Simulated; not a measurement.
**Molecular dynamics of Cu₇Cl₈, charge -1**

The input (input.yaml):

```yaml
crystal:
  lattice:
    - [6.544524, 0.0, 0.0]
    - [0.0, 6.544524, 0.0]
    - [0.0, 0.0, 6.544524]
  atoms:
    - { symbol: Cu, position: [0.55666462, 0.55709261, 0.49310889] }
    - { symbol: Cu, position: [0.76584917, 0.32796699, 0.14438085] }
    - { symbol: Cu, position: [0.27528675, 0.81073856, 0.35697722] }
    - { symbol: Cu, position: [0.34858522, 0.12455628, 0.93209373] }
    - { symbol: Cu, position: [0.12580516, 0.56037314, 0.88350406] }
    - { symbol: Cu, position: [0.94244884, 0.19467599, 0.69621719] }
    - { symbol: Cu, position: [0.67148563, 0.91752731, 0.14640734] }
    - { symbol: Cl, position: [0.11014375, 0.05331343, 0.17645892] }
    - { symbol: Cl, position: [0.1213341, 0.91242065, 0.65396191] }
    - { symbol: Cl, position: [0.80851987, 0.50400962, 0.82612821] }
    - { symbol: Cl, position: [0.83668168, 0.67155003, 0.34292617] }
    - { symbol: Cl, position: [0.66423941, 1.00681282, 0.81091828] }
    - { symbol: Cl, position: [0.71808304, 0.15291683, 0.42390603] }
    - { symbol: Cl, position: [0.36114948, 0.55746127, 0.13106946] }
    - { symbol: Cl, position: [0.27870316, 0.38668124, 0.5934215] }
total_charge: -1
basis:
  ecutwfc: 420.0
kpoints:
  mp_grid: { grid: [2, 2, 2] }
hamiltonian:
  xc: pbe
  dispersion: d3bj
scf:
  occupations: { method: fermi_dirac, width: 0.05 }
  lower_state_search: "off"
md:
  timestep: 2
  n_steps: 240
  ensemble: nvt_langevin
  temperature: 1170.0
  initial_velocities: maxwell_boltzmann
  seed: 916399
  friction: 0.05
```

Command:

```bash
$ dft run input.yaml --threads 2 --pin off --max-ram 5120MiB --backend cpu --events-out ev --progress --plain --runs-dir out
```

It goes on from the last frame of an earlier run, with new velocities.

Output, in part (step lines):

```
md step     0: t =     0.00 fs  T =  1092.0 K  F+E_penalty+E_count = -55013.19538750 eV  E_kin = 2.117279 eV  (16 SCF iters)
md step     1: t =     2.00 fs  T =  1112.5 K  F+E_penalty+E_count = -55013.19000239 eV  E_kin = 2.157119 eV  (11 SCF iters)
md step     2: t =     4.00 fs  T =  1246.7 K  F+E_penalty+E_count = -55013.18431375 eV  E_kin = 2.417162 eV  (12 SCF iters)
md step     3: t =     6.00 fs  T =  1141.8 K  F+E_penalty+E_count = -55013.18019442 eV  E_kin = 2.213922 eV  (12 SCF iters)
md step     4: t =     8.00 fs  T =  1198.0 K  F+E_penalty+E_count = -55013.17244939 eV  E_kin = 2.322806 eV  (12 SCF iters)
md step     5: t =    10.00 fs  T =  1074.5 K  F+E_penalty+E_count = -55013.15177697 eV  E_kin = 2.083429 eV  (9 SCF iters)
md step     6: t =    12.00 fs  T =  1052.7 K  F+E_penalty+E_count = -55013.12229370 eV  E_kin = 2.041116 eV  (9 SCF iters)
md step     7: t =    14.00 fs  T =  1228.2 K  F+E_penalty+E_count = -55013.10622922 eV  E_kin = 2.381433 eV  (10 SCF iters)
[... lines left out ...]
md step   239: t =   478.00 fs  T =  1120.9 K  F+E_penalty+E_count = -55011.81456516 eV  E_kin = 2.173257 eV  (10 SCF iters)
md step   240: t =   480.00 fs  T =  1293.9 K  F+E_penalty+E_count = -55011.81015655 eV  E_kin = 2.508774 eV  (11 SCF iters)
```

The steps, from the saved trajectory:

```csv
time (fs),T (K),potential energy less start (eV)
0,1092,0.000
16,1151,0.091
32,1246,0.180
48,1709,0.342
64,1061,0.810
80,1103,0.618
96,973,0.356
112,1028,0.365
128,1496,0.848
144,991,0.821
160,1348,0.240
176,948,0.323
192,1398,0.417
208,911,0.773
224,1245,0.453
240,1181,0.173
256,979,0.537
272,1317,0.901
288,1115,1.493
304,1050,1.278
320,1603,0.933
336,1425,0.834
352,778,1.224
368,1158,1.361
384,1004,1.109
400,873,0.791
416,1385,0.653
432,1313,0.400
448,1344,0.578
464,1214,1.240
480,1294,1.385
```

All steps were run. A run of 0.48 ps of so small a system gives no equilibrium averages. Limits of this set-up: a small cell, in which the defect meets its images, charged cell in a uniform background, uncorrected.

Mean squared displacements from the first frame to the last, about the centre of mass: Cu 0.87 Å², Cl 0.46 Å².

Last frame:

```xyz
15
Lattice="6.5445 0.0000 0.0000 0.0000 6.5445 0.0000 0.0000 0.0000 6.5445" Properties=species:S:1:pos:R:3
Cu 3.584 3.073 3.102
Cu 4.753 1.963 0.677
Cu 2.838 6.226 2.581
Cu 2.289 0.655 5.490
Cu 0.576 2.341 6.856
Cu 6.117 0.812 4.233
Cu 4.162 5.586 0.367
Cl 1.411 -0.260 0.825
Cl 0.647 5.465 3.829
Cl 5.457 2.785 5.278
Cl 5.329 4.192 2.151
Cl 4.441 5.930 4.918
Cl 4.817 0.547 2.360
Cl 2.099 2.971 1.696
Cl 2.301 2.646 4.871
```

The run took 32 min on 2 threads of Arm Neoverse V2, with other jobs on the host, peak memory 0.89 GiB.
